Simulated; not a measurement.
**ClH₄N₂Si radical: single points with varied inputs**

How do the results and run time of ClH₄N₂Si radical respond when the settings are drawn wide?

Computed with an electronic-structure code, Gaussian basis. Level: the settings change from run to run.

**1. The relaxed structure**

The structure was relaxed beforehand with PBE0-D4 in a triple-zeta def2 set.

8 atoms, charge 0, spin multiplicity 2.

Atoms are counted from 1 here; the program's logs count them from 0.

Bond lengths: N1–Si2 1.737 Å, N1–H5 1.022 Å, Si2–N3 1.696 Å, Si2–Cl4 2.070 Å, Si2–H6 1.473 Å, N3–H7 1.006 Å, N3–H8 1.006 Å. Angles: Si2–N1–H5 114.1°, N1–Si2–N3 111.9°, N1–Si2–Cl4 104.5°, N1–Si2–H6 111.1°, N3–Si2–Cl4 114.7°, N3–Si2–H6 107.3°, Cl4–Si2–H6 107.3°, Si2–N3–H7 121.0°, Si2–N3–H8 123.5°, H7–N3–H8 112.4°.

**2. BHLYP/STO-3G**

Set apart from the defaults: D3(BJ) with three-body dispersion, the search for lower states set to full.

Input file in.yaml:

```yaml
crystal:
  periodic: [false, false, false]
  atoms:
    - {symbol: N, position_ang: [-0.425431, 1.190431, -1.263463]}
    - {symbol: Si, position_ang: [-0.492547, -0.179672, -0.197627]}
    - {symbol: N, position_ang: [1.038003, -0.583504, 0.410060]}
    - {symbol: Cl, position_ang: [-1.881258, 0.350650, 1.242392]}
    - {symbol: H, position_ang: [-0.047889, 2.036255, -0.831971]}
    - {symbol: H, position_ang: [-1.015186, -1.368082, -0.894478]}
    - {symbol: H, position_ang: [1.318135, -1.544435, 0.514173]}
    - {symbol: H, position_ang: [1.598374, 0.041357, 0.965112]}
basis:
  gaussian: {orbitals: STO-3G}
magnetization: {spin_polarized: true, initial_magnetization: 1}
hamiltonian: {xc: {name: BHLYP}, dispersion: d3bjatm}
scf: {lower_state_search: full}
```

Launch:

```sh
dft run in.yaml --threads 4 --pin off --events-out ev --progress --plain --max-ram 10444MiB
```

The program printed:

```text
Functional definition: BHLYP
  name "BHLYP"
  cite "Becke, J. Chem. Phys. 98, 1372 (1993) doi:10.1063/1.464304"
  cite "Becke, Phys. Rev. A 38, 3098 (1988) doi:10.1103/PhysRevA.38.3098"
  cite "Lee, Yang & Parr, Phys. Rev. B 37, 785 (1988) doi:10.1103/PhysRevB.37.785"
  parameter a = 0.5
  exchange = (1 - a)*b88_x + a*exact_x
  correlation = lyp_c
381 factors; integrals over basis functions are off by at most 3.3e-5 eV
mean field evaluation 1: about -23175.1332 eV, gradient 1.7e1 eV
mean field evaluation 2: about -23175.1468 eV, gradient 1.7e1 eV
mean field evaluation 4: about -23177.4322 eV, gradient 9.1e-1 eV
mean field evaluation 8: about -23177.4454 eV, gradient 5.1e-2 eV
mean field evaluation 16: about -23177.4456 eV, gradient 9.7e-5 eV
mean field evaluation 32: about -23177.4225 eV, gradient 3.1e-1 eV
mean field evaluation 64: about -23159.0573 eV, gradient 3.7e1 eV
mean field -23177.44563967 eV, -851.7554170208 hartree, gradient 2.4e-5 eV, S^2 0.753224; 5 other end points of the search recorded, 0 dependent functions left out
reference -23177.44576399 eV, -851.7554215895 hartree; 25, 24 occupied and 7, 8 virtual orbitals, 381 factors
Total energy: -23177.71324217 eV, -851.7652512316 hartree
```

Wall time 1.2 s (4 threads of Arm Neoverse V1, shared host).

⟨S²⟩ 0.753.

**3. wB97X-V/def2-TZVP**

in.yaml: that of step 2 with these lines changed.

```diff
@@ -12,5 +12,5 @@
 basis:
-  gaussian: {orbitals: STO-3G}
+  gaussian: {orbitals: def2-TZVP}
 magnetization: {spin_polarized: true, initial_magnetization: 1}
-hamiltonian: {xc: {name: BHLYP}, dispersion: d3bjatm}
-scf: {lower_state_search: full}
+hamiltonian: {xc: {name: wB97X-V}}
+output: {forces: true}
```

Same command.

The program printed (excerpt; [...] marks lines left out):

```text
Functional definition: wB97X-V
  name "wB97X-V"
  cite "Mardirossian & Head-Gordon, Phys. Chem. Chem. Phys. 16, 9904 (2014) doi:10.1039/C3CP54374A"
  cite "Becke, J. Chem. Phys. 107, 8554 (1997) doi:10.1063/1.475007"
  cite "Vydrov & Van Voorhis, J. Chem. Phys. 133, 244103 (2010) doi:10.1063/1.3521275"
[...]
      + integral(e_c_pw_opposite_spin*poly(b97_u_opposite, cos0, cos1)) + vv10(b, c)
1001 factors; their error is unknown
235 factors; integrals over basis functions are off by at most 3.6e-5 eV
[...]
mean field -23444.34231784 eV, -861.5636890345 hartree, gradient 5.1e-5 eV, S^2 0.753335; 2 other end points of the search recorded, 0 dependent functions left out
[...]
reference -23444.34231608 eV, -861.5636889698 hartree; 25, 24 occupied and 135, 136 virtual orbitals, 1001 factors
Total energy: -23444.34231608 eV, -861.5636889698 hartree
Atom 0 at    -0.425431     1.190431    -1.263463 Å, force    -0.007297     0.067571    -0.072244 eV/Å
Atom 1 at    -0.492547    -0.179672    -0.197627 Å, force    -0.124984    -0.151321    -0.003670 eV/Å
Atom 2 at     1.038003    -0.583504     0.410060 Å, force     0.022859     0.018215     0.011018 eV/Å
Atom 3 at    -1.881258     0.350650     1.242392 Å, force     0.024667     0.003346    -0.004585 eV/Å
Atom 4 at    -0.047889     2.036255    -0.831971 Å, force     0.016220     0.056041     0.007308 eV/Å
Atom 5 at    -1.015186    -1.368082    -0.894478 Å, force     0.003766     0.027374     0.014593 eV/Å
Atom 6 at     1.318135    -1.544435     0.514173 Å, force     0.018243    -0.059567     0.007619 eV/Å
Atom 7 at     1.598374     0.041357     0.965112 Å, force     0.046526     0.038342     0.039961 eV/Å
Dipole moment:     0.534893    -0.087682     0.247614 e Å
```

Wall time 12 s (4 threads of Arm Neoverse V1, shared host); peak memory 0.62 GiB.

Largest force 0.196 eV/Å, dipole 2.86 D, ⟨S²⟩ 0.753.

**4. RPBE/aug-cc-pVTZ**

Set apart from the defaults: charge -1, multiplicity 1, finite nuclei, a point charge of 1.00 e beside it.

in.yaml: that of step 3 with these lines changed.

```diff
@@ -12,5 +12,4 @@
 basis:
-  gaussian: {orbitals: def2-TZVP}
-magnetization: {spin_polarized: true, initial_magnetization: 1}
-hamiltonian: {xc: {name: wB97X-V}}
-output: {forces: true}
+  gaussian: {orbitals: aug-cc-pVTZ, nuclear_model: gaussian, point_charges: [{charge: 1.00, position_ang: [5.366, 0.134, -0.385]}]}
+total_charge: -1
+hamiltonian: {xc: {name: RPBE}}
```

Launched as before.

The program printed (excerpt; [...] marks lines left out):

```text
Functional definition: RPBE
  name "RPBE"
  cite "Hammer, Hansen & Nørskov, Phys. Rev. B 59, 7413 (1999) doi:10.1103/PhysRevB.59.7413"
  cite "Perdew, Burke & Ernzerhof, Phys. Rev. Lett. 77, 3865 (1996) doi:10.1103/PhysRevLett.77.3865"
[...]
1344 factors; their error is unknown
[...]
a density is far from that of the atoms, so the factors are made again for it
1662 factors; integrals over basis functions are off by at most 8.9e-4 eV
mean field -23451.16839543 eV, -861.8145427592 hartree, gradient 2.9e-5 eV, S^2 0.000000; 0 other end points of the search recorded, 0 dependent functions left out
reference -23451.16845300 eV, -861.8145448750 hartree; 25, 25 occupied and 259, 259 virtual orbitals, 1662 factors
Total energy: -23451.16845300 eV, -861.8145448750 hartree
```

It took 12 s on 4 threads of Arm Neoverse V1, shared host; peak memory 0.92 GiB.

**5. RPBE/aug-cc-pVDZ**

Set apart from the defaults: charge -1, multiplicity 1, D3(BJ) dispersion, high accuracy.

in.yaml: that of step 4 with these lines changed.

```diff
@@ -12,4 +12,5 @@
 basis:
-  gaussian: {orbitals: aug-cc-pVTZ, nuclear_model: gaussian, point_charges: [{charge: 1.00, position_ang: [5.366, 0.134, -0.385]}]}
+  gaussian: {orbitals: aug-cc-pVDZ}
 total_charge: -1
-hamiltonian: {xc: {name: RPBE}}
+hamiltonian: {xc: {name: RPBE}, dispersion: d3bj}
+accuracy: high
```

The command is unchanged.

The program printed:

```text
Functional definition: RPBE
  name "RPBE"
  cite "Hammer, Hansen & Nørskov, Phys. Rev. B 59, 7413 (1999) doi:10.1103/PhysRevB.59.7413"
  cite "Perdew, Burke & Ernzerhof, Phys. Rev. Lett. 77, 3865 (1996) doi:10.1103/PhysRevLett.77.3865"
  parameter kappa = 0.804
  parameter beta = 0.06672455060314922
  exchange = rpbe_x(kappa = kappa, mu = beta*pi^2/3)
  correlation = pbe_c(beta = beta)
2769 factors; integrals over basis functions are off by at most 3.7e-9 eV
mean field evaluation 1: about -23432.3527 eV, gradient 7.9e1 eV
mean field evaluation 2: about -23256.3562 eV, gradient 1.9e2 eV
mean field evaluation 4: about -23444.4351 eV, gradient 3.1e1 eV
mean field evaluation 8: about -23446.5040 eV, gradient 4.0e-1 eV
mean field evaluation 16: about -23446.5031 eV, gradient 9.6e-5 eV
mean field -23446.50306666 eV, -861.6430950893 hartree, gradient 3.6e-8 eV, S^2 0.000000; 1 other end points of the search recorded, 0 dependent functions left out
reference -23446.50307083 eV, -861.6430952425 hartree; 25, 25 occupied and 111, 111 virtual orbitals, 2769 factors
Total energy: -23447.61216008 eV, -861.6838535208 hartree
```

Wall time 4.5 s (4 threads of Arm Neoverse V1, shared host); peak memory 0.49 GiB.

**6. B97/aug-cc-pVDZ**

Set apart from the defaults: charge +1, multiplicity 1, unrestricted orbitals.

in.yaml: that of step 5 with these lines changed.

```diff
@@ -13,4 +13,4 @@
   gaussian: {orbitals: aug-cc-pVDZ}
-total_charge: -1
-hamiltonian: {xc: {name: RPBE}, dispersion: d3bj}
-accuracy: high
+total_charge: 1
+magnetization: {spin_polarized: true, initial_magnetization: 0}
+hamiltonian: {xc: {name: B97}}
```

Same command.

The program printed (excerpt; [...] marks lines left out):

```text
Functional definition: B97
  name "B97"
  cite "Becke, J. Chem. Phys. 107, 8554 (1997) doi:10.1063/1.475007"
[...]
      + integral(e_c_pw_opposite_spin*poly(b97_u_opposite, cos0, cos1, cos2))
1398 factors; their error is unknown
[...]
mean field -23433.09270836 eV, -861.1502735114 hartree, gradient 2.6e-5 eV, S^2 0.872568; 10 other end points of the search recorded, 0 dependent functions left out
reference -23433.09275134 eV, -861.1502750910 hartree; 24, 24 occupied and 112, 112 virtual orbitals, 1398 factors
Total energy: -23433.09275134 eV, -861.1502750910 hartree
```

Wall time 21 s (4 threads of Arm Neoverse V1, shared host); peak memory 0.63 GiB.

⟨S²⟩ 0.873. The spin excess of 0.87 shows a contaminated determinant.

**7. PBE/aug-cc-pVDZ**

Set apart from the defaults: charge +1, multiplicity 1, high accuracy.

in.yaml: that of step 6 with these lines changed.

```diff
@@ -14,3 +14,4 @@
 total_charge: 1
-magnetization: {spin_polarized: true, initial_magnetization: 0}
-hamiltonian: {xc: {name: B97}}
+hamiltonian: {xc: {name: PBE}}
+accuracy: high
+output: {forces: true}
```

The command is unchanged.

The program printed (excerpt; [...] marks lines left out):

```text
Functional definition: PBE
  name "PBE"
  cite "Perdew, Burke & Ernzerhof, Phys. Rev. Lett. 77, 3865 (1996) doi:10.1103/PhysRevLett.77.3865"
  parent pbe
[...]
2770 factors; integrals over basis functions are off by at most 3.7e-9 eV
[...]
mean field -23423.87144873 eV, -860.8113984704 hartree, gradient 2.9e-8 eV, S^2 0.000000; 3 other end points of the search recorded, 0 dependent functions left out
[...]
reference -23423.87145830 eV, -860.8113988221 hartree; 24, 24 occupied and 112, 112 virtual orbitals, 2770 factors
Total energy: -23423.87145830 eV, -860.8113988221 hartree
Atom 0 at    -0.425431     1.190431    -1.263463 Å, force    -0.172243     0.075124    -0.438661 eV/Å
Atom 1 at    -0.492547    -0.179672    -0.197627 Å, force    -1.656514    -1.215195    -0.602196 eV/Å
Atom 2 at     1.038003    -0.583504     0.410060 Å, force     0.441876     0.302034     0.622716 eV/Å
Atom 3 at    -1.881258     0.350650     1.242392 Å, force    -0.171174     0.459692     0.179041 eV/Å
Atom 4 at    -0.047889     2.036255    -0.831971 Å, force     0.391220     0.884511     0.236188 eV/Å
Atom 5 at    -1.015186    -1.368082    -0.894478 Å, force    -0.053031    -0.177252    -0.123308 eV/Å
Atom 6 at     1.318135    -1.544435     0.514173 Å, force     0.509974    -0.922380    -0.265539 eV/Å
Atom 7 at     1.598374     0.041357     0.965112 Å, force     0.709892     0.593466     0.391758 eV/Å
Dipole moment:     0.811963    -0.078692     0.139442 e Å
```

Run time: 8.5 s. Hardware: 4 threads of Arm Neoverse V1, shared host; peak memory 0.51 GiB.

Largest force 2.141 eV/Å.

**8. B3LYP5/def2-TZVPP**

Set apart from the defaults: atoms shaken by 0.15 Å, relativity set to scalar.

Input file in.yaml:

```yaml
crystal:
  periodic: [false, false, false]
  atoms:
    - {symbol: N, position_ang: [-0.590406, 1.204886, -1.126159]}
    - {symbol: Si, position_ang: [-0.516247, -0.053454, -0.240876]}
    - {symbol: N, position_ang: [1.007396, -0.678826, 0.647558]}
    - {symbol: Cl, position_ang: [-1.521427, 0.449223, 1.237620]}
    - {symbol: H, position_ang: [-0.179372, 2.222903, -0.528276]}
    - {symbol: H, position_ang: [-0.915771, -0.951639, -0.931585]}
    - {symbol: H, position_ang: [1.155179, -1.474374, 0.438028]}
    - {symbol: H, position_ang: [1.504396, 0.046320, 1.023718]}
basis:
  gaussian: {orbitals: def2-TZVPP}
magnetization: {spin_polarized: true, initial_magnetization: 1}
hamiltonian: {xc: {name: B3LYP5}, pseudopotentials: {relativity: scalar}}
output: {forces: true}
```

Launched as before.

The program printed (excerpt; [...] marks lines left out):

```text
Functional definition: B3LYP5
  name "B3LYP5"
  cite "Stephens, Devlin, Chabalowski & Frisch, J. Phys. Chem. 98, 11623 (1994) doi:10.1021/j100096a001"
  cite "Becke, Phys. Rev. A 38, 3098 (1988) doi:10.1103/PhysRevA.38.3098"
  cite "Lee, Yang & Parr, Phys. Rev. B 37, 785 (1988) doi:10.1103/PhysRevB.37.785"
  cite "Vosko, Wilk & Nusair, Can. J. Phys. 58, 1200 (1980) doi:10.1139/p80-159"
[...]
1150 factors; their error is unknown
[...]
mean field -23490.07675709 eV, -863.2443986771 hartree, gradient 1.7e-5 eV, S^2 0.755998; 2 other end points of the search recorded, 0 dependent functions left out
[...]
reference -23490.07699728 eV, -863.2444075038 hartree; 25, 24 occupied and 177, 178 virtual orbitals, 1150 factors
Total energy: -23490.07699728 eV, -863.2444075038 hartree
Relativity: scalar
Atom 0 at    -0.590406     1.204886    -1.126159 Å, force     1.793682    10.888879    -2.291560 eV/Å
Atom 1 at    -0.516247    -0.053454    -0.240876 Å, force     8.149815    -1.754519     6.764325 eV/Å
Atom 2 at     1.007396    -0.678826     0.647558 Å, force    -7.420370    12.559724    -0.054402 eV/Å
Atom 3 at    -1.521427     0.449223     1.237620 Å, force    -4.089144     1.554697     4.819358 eV/Å
Atom 4 at    -0.179372     2.222903    -0.528276 Å, force    -1.504465    -3.800969    -2.549426 eV/Å
Atom 5 at    -0.915771    -0.951639    -0.931585 Å, force    -3.199597    -7.488926    -5.004886 eV/Å
Atom 6 at     1.155179    -1.474374     0.438028 Å, force     4.029974   -12.814973    -2.872310 eV/Å
Atom 7 at     1.504396     0.046320     1.023718 Å, force     2.240106     0.856088     1.188901 eV/Å
Dipole moment:     0.280207     0.024371     0.145023 e Å
```

Run time: 6 s. Hardware: 4 threads of Arm Neoverse V1, shared host; peak memory 0.62 GiB.

Largest force 14.588 eV/Å, dipole 1.52 D, ⟨S²⟩ 0.756.

**9. MP2/aug-cc-pVDZ**

This run has charge -1, multiplicity 1.

Input file in.yaml:

```yaml
crystal:
  periodic: [false, false, false]
  atoms:
    - {symbol: N, position_ang: [-0.425431, 1.190431, -1.263463]}
    - {symbol: Si, position_ang: [-0.492547, -0.179672, -0.197627]}
    - {symbol: N, position_ang: [1.038003, -0.583504, 0.410060]}
    - {symbol: Cl, position_ang: [-1.881258, 0.350650, 1.242392]}
    - {symbol: H, position_ang: [-0.047889, 2.036255, -0.831971]}
    - {symbol: H, position_ang: [-1.015186, -1.368082, -0.894478]}
    - {symbol: H, position_ang: [1.318135, -1.544435, 0.514173]}
    - {symbol: H, position_ang: [1.598374, 0.041357, 0.965112]}
basis:
  gaussian: {orbitals: aug-cc-pVDZ}
total_charge: -1
hamiltonian: {xc: {name: HF}}
correlation: {method: mp2}
output: {forces: true}
```

The command is unchanged.

The program printed (excerpt; [...] marks lines left out):

```text
Functional definition: HF
  name "HF"
  cite "Fock, Z. Phys. 61, 126 (1930) doi:10.1007/BF01340294"
  parent pbe
[...]
1338 factors; integrals over basis functions are off by at most 8.5e-4 eV
[...]
mean field -23394.88968185 eV, -859.7463381822 hartree, gradient 9.9e-7 eV, S^2 0.000000; 0 other end points of the search recorded, 0 dependent functions left out
12 core orbitals not correlated: weight in the atoms' cores, before any rotation towards them, 1.000 or more for the frozen orbitals, at most 0.000 for the correlated occupied ones
reference -23394.88968185 eV, -859.7463381822 hartree; 13, 13 occupied and 111, 111 virtual orbitals, 1338 factors
second order -17.32876519 eV of doubles, -0.00000000 eV of singles
[...]
Total energy: -23412.21844704 eV, -860.3831585571 hartree
Atom 0 at    -0.425431     1.190431    -1.263463 Å, force    -0.252239    -1.378900     0.092266 eV/Å
Atom 1 at    -0.492547    -0.179672    -0.197627 Å, force    -0.064795     3.317698    -3.772302 eV/Å
Atom 2 at     1.038003    -0.583504     0.410060 Å, force     1.443146    -1.256971     0.974139 eV/Å
Atom 3 at    -1.881258     0.350650     1.242392 Å, force    -1.331525    -0.182833     1.977363 eV/Å
Atom 4 at    -0.047889     2.036255    -0.831971 Å, force     0.027638     0.214964     0.190773 eV/Å
Atom 5 at    -1.015186    -1.368082    -0.894478 Å, force    -0.117131    -0.535109     0.120955 eV/Å
Atom 6 at     1.318135    -1.544435     0.514173 Å, force     0.170430    -0.435510     0.306011 eV/Å
Atom 7 at     1.598374     0.041357     0.965112 Å, force     0.124475     0.256662     0.110795 eV/Å
Dipole moment:     0.295254    -0.659533     1.045523 e Å
```

Wall time 2.8 s (4 threads of Arm Neoverse V1, shared host); peak memory 0.46 GiB.

Largest force 5.024 eV/Å.

**10. B3LYP/pcseg-2**

This run has multiplicity 4, high accuracy, the search for lower states set to full.

in.yaml: that of step 9 with these lines changed.

```diff
@@ -12,6 +12,6 @@
 basis:
-  gaussian: {orbitals: aug-cc-pVDZ}
-total_charge: -1
-hamiltonian: {xc: {name: HF}}
-correlation: {method: mp2}
-output: {forces: true}
+  gaussian: {orbitals: pcseg-2}
+magnetization: {spin_polarized: true, initial_magnetization: 3}
+hamiltonian: {xc: {name: B3LYP}}
+accuracy: high
+scf: {lower_state_search: full}
```

Same command.

The program printed (excerpt; [...] marks lines left out):

```text
Functional definition: B3LYP
  name "B3LYP"
  cite "Stephens, Devlin, Chabalowski & Frisch, J. Phys. Chem. 98, 11623 (1994) doi:10.1021/j100096a001"
  cite "Becke, Phys. Rev. A 38, 3098 (1988) doi:10.1103/PhysRevA.38.3098"
  cite "Lee, Yang & Parr, Phys. Rev. B 37, 785 (1988) doi:10.1103/PhysRevB.37.785"
  cite "Vosko, Wilk & Nusair, Can. J. Phys. 58, 1200 (1980) doi:10.1139/p80-159"
[...]
3285 factors; integrals over basis functions are off by at most 4.1e-9 eV
[...]
mean field -23443.64466002 eV, -861.5380505827 hartree, gradient 9.7e-8 eV, S^2 3.760520; 17 other end points of the search recorded, 0 dependent functions left out
reference -23443.64469976 eV, -861.5380520431 hartree; 26, 23 occupied and 158, 161 virtual orbitals, 3285 factors
Total energy: -23443.64469976 eV, -861.5380520431 hartree
```

It took 80 s on 4 threads of Arm Neoverse V1, shared host; peak memory 1.2 GiB.

⟨S²⟩ 3.761.

**11. The runs in one table**

| level | charge | multiplicity | geometry | functions | energy (eV) | time |
| --- | --- | --- | --- | --- | --- | --- |
| BHLYP/STO-3G | 0 | 2 | relaxed | 32 | -23177.713 | 1.2 s |
| wB97X-V/def2-TZVP | 0 | 2 | relaxed | 160 | -23444.342 | 12 s |
| RPBE/aug-cc-pVTZ | -1 | 1 | relaxed, point charge | 284 | -23451.168 | 12 s |
| RPBE/aug-cc-pVDZ | -1 | 1 | relaxed | 136 | -23447.612 | 4.5 s |
| B97/aug-cc-pVDZ | 1 | 1 | relaxed | 136 | -23433.093 | 21 s |
| PBE/aug-cc-pVDZ | 1 | 1 | relaxed | 136 | -23423.871 | 8.5 s |
| B3LYP5/def2-TZVPP | 0 | 2 | shaken | 202 | -23490.077 | 6 s |
| MP2/aug-cc-pVDZ | -1 | 1 | relaxed | 136 | -23412.218 | 2.8 s |
| B3LYP/pcseg-2 | 0 | 4 | relaxed | 184 | -23443.645 | 80 s |

**12. Outcome**

| quantity | value |
| --- | --- |
| runs | 9 |
| quickest | BHLYP/STO-3G, 1.2 s |
| slowest | B3LYP/pcseg-2, 80 s |
| spread of total energies, same state and geometry | 266.6 eV |

**Reading.** B3LYP/pcseg-2 took 64 times as long as BHLYP/STO-3G. The jobs differ in tasks and options as well as level. The totals spread over 267 eV; they can't be compared across methods or bases. At the PBE0-D4/def2-TZVP geometry and in the same state, runs without warnings or point charges leave forces up to 0.20 eV/Å (wB97X-V/def2-TZVP), against 14.6 eV/Å where the atoms were moved.
